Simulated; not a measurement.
# Os: response to strain

Aim: deform Os (equal xy, yz and zx engineering shear strains of +2 %) and compute stress, forces and field gradients with LAPW, PAW and all-electron datasets made for the crystal.

Method: DFT PBEsol, scalar-relativistic.

## 1. The structure to begin with

It takes space group Fm-3m (No. 225, cubic). The conventional cell has a = 3.890 Å, b = 3.890 Å, c = 3.890 Å, α = 90.00°, β = 90.00°, γ = 90.00°. Around Os (site symmetry m-3m) lie 12 Os at 2.75 Å.

Structure file:

```xyz
1
Lattice="0.0000 1.9450 1.9450 1.9450 0.0000 1.9450 1.9450 1.9450 0.0000" Properties=species:S:1:pos:R:3 pbc="T T T"
Os    0.0000    0.0000    0.0000
```

## 2. After the deformation

Space group Fm-3m before, R-3m after.

## 3. All-electron LAPW

Input file input.yaml:

```yaml
crystal:
  lattice:
    - [0.0389, 1.96445, 1.96445]
    - [1.96445, 0.0389, 1.96445]
    - [1.96445, 1.96445, 0.0389]
  atoms:
    - { symbol: Os, position: [0.0, 0.0, 0.0] }
kpoints:
  mp_grid: { grid: [14, 14, 14] }
  band_path:
    path:
      - [0.0, 0.0, 0.0]
      - [0.5, 0.5, 0.5]
      - [0.2451701269, 0.5, 0.7548298731]
      - [-0.2451701269, 0.2451701269, 0.5]
      - [0.0, 0.0, 0.5]
      - [0.0, 0.0, 0.0]
      - [-0.3725850634, 0.0, 0.3725850634]
      - [0.0, 0.3725850634, 0.6274149366]
      - [0.0, 0.5, 0.5]
    npoints: 5
scf:
  occupations: { method: fermi_dirac, width: 0.03 }
hamiltonian:
  xc: pbesol
  pseudopotentials: { kind: all_electron, lapw: { basis_error: 0.00025 } }
output:
  forces: true
  stress: true
  eigenvalues: true
```

Started as:

```console
$ dft run input.yaml --threads 1 --pin off --max-ram 3072MiB --backend cpu --events-out ev --progress --plain --runs-dir out
```

The program printed (excerpt; [...] marks lines left out):

```text
LAPW: plane waves up to 9.263 Å⁻¹, error target 2.5e-4 eV per atom; small_component_spin mean_spin; Os in spheres of 1.362 Å, 46 of its electrons in bands, Dirac shells []
[...]
Pseudopotentials: kind: all_electron
Pseudopotential: Os, LAPW, valence charge 46, Koelling and Harmon's equation, gaussian nucleus
Functional definition: PBEsol
[...]
Crystal: 1 atoms, lattice volume = 14.712 Å³
Basis set: ecut = 326.88895598654057 eV, 181 PW (Γ), exchange–correlation at level 2
Bands: 28, of which v1, the nominal top of the filled ones, is band 23 counted from 1 (22 counted from 0)
Symmetry: 12 space group operations
Space group: R-3m (ITA 166), of the structure as read, at distance tolerance 2.5e-5 Å
k-points: 288 of 2744
[...]
SCF iter   1: F=—  HF=-469292.412591 eV  |F-HF|=—  |Δ(HF+E_count)|=         —  Δρ=2.69e-2  dr2=4.86e-2  ethr=1.05e-4  ⟨swp⟩=3.0  Hψ=50017  notcnv=0
[...]
the basis was enlarged: its passes take 515.4 KiB over the memory plan, 1 of 1 planned eigensolver slots
[...]
SCF iter   8: F=-469292.233717 eV  HF=-469292.233717 eV  |F-HF|=4.96e-8  |Δ(HF+E_count)|=   1.79e-7  Δρ=2.09e-5  dr2=5.78e-8  ethr=1.69e-9  ⟨swp⟩=2.0  Hψ=23475  notcnv=0
[...]
NSCF: frozen V_eff on 41 k-points
SCF converged after 8 iterations
Free energy (F): -469292.233717 eV
[...]
E sigma→0 (E₀):  -469292.231776 eV
Entropy (-TS):   -0.003882 eV (-3.882 meV/atom)
Fermi energy:    30.546382 eV
[...]
--- Forces (eV/Å), atoms counted from 1 ---
  atom   1  Os     0.00000000    -0.00000000     0.00000000
[...]
--- Stress (GPa, compression-positive) ---
      -19.444843      -5.038054      -5.038054
       -5.038054     -19.444843      -5.038054
       -5.038054      -5.038054     -19.444843
  P = ⅓ Tr σ = -19.4448 GPa (-194.448 kbar)
--- Band table (eV; the first three rows and the last of 288) ---
[...]
```

Wall time 30 s (1 thread of Intel Xeon 6975P-C (Granite Rapids), shared host); peak memory 0.68 GiB.

Read from it: pressure -19.44 GPa; no gap.

## 4. Frozen-core PAW

Input file input.yaml:

```yaml
crystal:
  lattice:
    - [0.0389, 1.96445, 1.96445]
    - [1.96445, 0.0389, 1.96445]
    - [1.96445, 1.96445, 0.0389]
  atoms:
    - { symbol: Os, position: [0.0, 0.0, 0.0] }
kpoints:
  mp_grid: { grid: [14, 14, 14] }
scf:
  occupations: { method: fermi_dirac, width: 0.03 }
hamiltonian:
  xc: pbesol
  pseudopotentials: { kind: paw }
output:
  forces: true
  stress: true
  eigenvalues: true
  efg: { contact_densities: true }
  write_density: true
  write_potential: true
  elf: true
  volumetric_format: npy
```

Started as:

```console
$ dft run input.yaml --threads 1 --pin off --max-ram 3072MiB --backend cpu --events-out ev --progress --plain --runs-dir out
```

The program printed (excerpt; [...] marks lines left out):

```text
Os: output.efg is read without spin–orbit coupling, which moves field gradients at and beside such atoms by some per cent and up to a factor of two; PAW files take it under magnetization.noncollinear and magnetization.spin_orbit
[...]
Pseudopotentials: kind: paw
Pseudopotential: Os, paw, valence charge 16, recommended cutoff 420 eV (normal)
Functional definition: PBEsol
[...]
Crystal: 1 atoms, lattice volume = 14.712 Å³
Basis set: ecut = 420 eV, 289 PW (Γ), exchange–correlation on 40×40×40 points (8 copies of the dense FFT grid, shifted against one another)
Bands: 12, of which v1, the nominal top of the filled ones, is band 8 counted from 1 (7 counted from 0)
Symmetry: 12 space group operations
Space group: R-3m (ITA 166), of the structure as read, at distance tolerance 2.5e-5 Å
k-points: 288 of 2744
[...]
SCF converged after 6 iterations
Free energy (F): -11250.846032 eV
[...]
E sigma→0 (E₀):  -11250.844089 eV
Entropy (-TS):   -0.003885 eV (-3.885 meV/atom)
Fermi energy:    24.159166 eV
[...]
--- Forces (eV/Å), atoms counted from 1 ---
  atom   1  Os    -0.00000000    -0.00000000    -0.00000000
[...]
--- Stress (GPa, compression-positive) ---
      -19.475031      -5.040744      -5.040744
       -5.040744     -19.475031      -5.040744
       -5.040744      -5.040744     -19.475031
  P = ⅓ Tr σ = -19.4750 GPa (-194.750 kbar)
--- PAW observables at the nuclei: V_zz in 10²¹ V/m², potentials from the cell's mean, atoms counted from 1 ---
  atom   1  Os V_zz =    +4.982691   η = 0.0000   by run symmetry: allowed
            electrostatic potential = -15468.061961 V   contact ρ = 10298577.199868 e/Å³
--- Band table (eV; the first three rows and the last of 288) ---
  k-point 0: bands = ["-62.2103", "-21.1749", "-21.1164", "-21.1164", "13.7625", "21.0724", "21.5499", "21.5499", "24.2670", "24.2670", "37.5811", "42.4487"]
[...]
```

Run time: 3 s. Hardware: 1 thread of Intel Xeon 6975P-C (Granite Rapids), shared host; peak memory 0.46 GiB.

Result: pressure -19.48 GPa; no gap; Vzz Os 4.98 (η = 0.00) (10²¹ V/m²).

The fields are shown in the conventional cell of this run's space group, carried over from its grid by interpolation.

Density in a lattice plane of the grid's cell (edges 2.72 and 6.87 Å, at 0.000 of the third edge), which holds Os.

Ten even steps from '0' (0.18 e/Å³) to '9' (7.75 e/Å³):
```
9841000148
4310000013
0000000000
0000000000
0000000000
0000111000
0000121000
0000010000
0000000000
0000000000
0000000000
0000010000
0000121000
0000111000
0000000000
0000000000
0000000000
4310000013
9841000148
9962000269
```
Columns run along the first of these edges and rows up along the second, over one cell in 10 and 20 even steps from the bottom left corner. Atoms in the plane (fractional): Os at (0.00, 0.00).

ELF in the same plane.

Values, 12 rows by 6 columns:
```
0.66 0.56 0.28 0.36 0.28 0.56
0.26 0.31 0.34 0.30 0.34 0.31
0.37 0.33 0.27 0.32 0.27 0.33
0.38 0.31 0.36 0.49 0.36 0.31
0.28 0.28 0.27 0.30 0.27 0.28
0.18 0.24 0.35 0.39 0.35 0.24
0.28 0.28 0.27 0.30 0.27 0.28
0.38 0.31 0.36 0.49 0.36 0.31
0.37 0.33 0.27 0.32 0.27 0.33
0.26 0.31 0.34 0.30 0.34 0.31
0.66 0.56 0.28 0.36 0.28 0.56
0.23 0.66 0.38 0.40 0.38 0.66
```
Columns run along the first of these edges and rows up along the second, over one cell in 6 and 12 even steps from the bottom left corner. Atoms in the plane (fractional): Os at (0.00, 0.00).

Both are smooth fields of the valence electrons: close to the nuclei they are not physical.

## 5. All-electron PAW on datasets made for the crystal

Changes to input.yaml since step 4:

```diff
@@ -13,3 +13,3 @@
   xc: pbesol
-  pseudopotentials: { kind: paw }
+  pseudopotentials: { kind: all_electron, datasets: crystal }
 output:
@@ -19,5 +19 @@
   efg: { contact_densities: true }
-  write_density: true
-  write_potential: true
-  elf: true
-  volumetric_format: npy
```

Started as:

```console
$ dft run input.yaml --threads 1 --pin off --max-ram 3072MiB --backend cpu --events-out ev --progress --plain --runs-dir out
```

The program printed (excerpt; [...] marks lines left out):

```text
[...]
Os: output.efg is read without spin–orbit coupling, which moves field gradients at and beside such atoms by some per cent and up to a factor of two; PAW files take it under magnetization.noncollinear and magnetization.spin_orbit
[...]
Pseudopotentials: kind: all_electron
Pseudopotential: Os, paw, valence charge 30, recommended cutoff 300 eV (normal), Koelling and Harmon's equation, gaussian nucleus
Functional definition: PBEsol
[...]
Crystal: 1 atoms, lattice volume = 14.712 Å³
Basis set: ecut = 300 eV, 169 PW (Γ), exchange–correlation on 32×32×32 points (8 copies of the dense FFT grid, shifted against one another)
Bands: 8, of which v1, the nominal top of the filled ones, is band 4 counted from 1 (3 counted from 0)
Symmetry: 12 space group operations
Space group: R-3m (ITA 166), of the structure as read, at distance tolerance 2.5e-5 Å
k-points: 288 of 2744
[...]
Fermi energy:    30.546403 eV
[...]
  The terms above E_closure are by the made datasets' own strengths, without shells solved beside the bands.
--- Forces (eV/Å), atoms counted from 1 ---
  atom   1  Os    -0.00000000     0.00000000    -0.00000000
[...]
--- Stress (GPa, compression-positive) ---
      -19.444398      -5.037011      -5.037011
       -5.037011     -19.444398      -5.037011
       -5.037011      -5.037011     -19.444398
  P = ⅓ Tr σ = -19.4444 GPa (-194.444 kbar)
  It holds what live shells' own plane waves past their cutoff add
--- PAW observables at the nuclei: V_zz in 10²¹ V/m², potentials from the cell's mean, atoms counted from 1 ---
  atom   1  Os V_zz =    +5.033079   η = 0.0000   by run symmetry: allowed
            electrostatic potential = -15465.206822 V   contact ρ = 10292923.820266 e/Å³
--- Band table (eV; the first three rows and the last of 288) ---
  k-point 0: bands = ["20.1560", "27.4610", "27.9387", "27.9387", "30.6550", "30.6550", "43.9576"]
[...]
```

It took 8 s on 1 thread of Intel Xeon 6975P-C (Granite Rapids), shared host; peak memory 0.55 GiB.

Result: pressure -19.44 GPa; no gap; Vzz Os 5.03 (η = 0.00) (10²¹ V/m²).

## 6. Side by side

Stress (GPa, compression positive):

```csv
method,xx,yy,zz,yz,xz,xy
LAPW,-19.44,-19.44,-19.44,-5.04,-5.04,-5.04
PAW,-19.48,-19.48,-19.48,-5.04,-5.04,-5.04
crystal datasets,-19.44,-19.44,-19.44,-5.04,-5.04,-5.04
```

| method | pressure (GPa) | Vzz Os (10²¹ V/m²) | SCF cycles, all passes |
| --- | --- | --- | --- |
| LAPW | -19.44 | – | 8 |
| PAW | -19.48 | 4.98 | 6 |
| crystal datasets | -19.44 | 5.03 | 8 |

## 7. Summary of results

```
                                 quantity                                                 value
                                 pressure  LAPW -19.44, PAW -19.48, crystal datasets -19.44 GPa
largest shear or deviatoric stress (LAPW)                                              5.04 GPa
```

What this shows: The largest part of the stress beyond the pressure is 5.04 GPa in size. No run of the undeformed cell stands beside it, so the pressure holds what the given cell had before the change. PAW: stress within 0.03 GPa of LAPW. Crystal datasets: stress within 0.01 GPa of LAPW. Spin-orbit coupling is left out, though the cell holds Os; in elements this heavy it can shift bands and gaps by tenths of an eV.
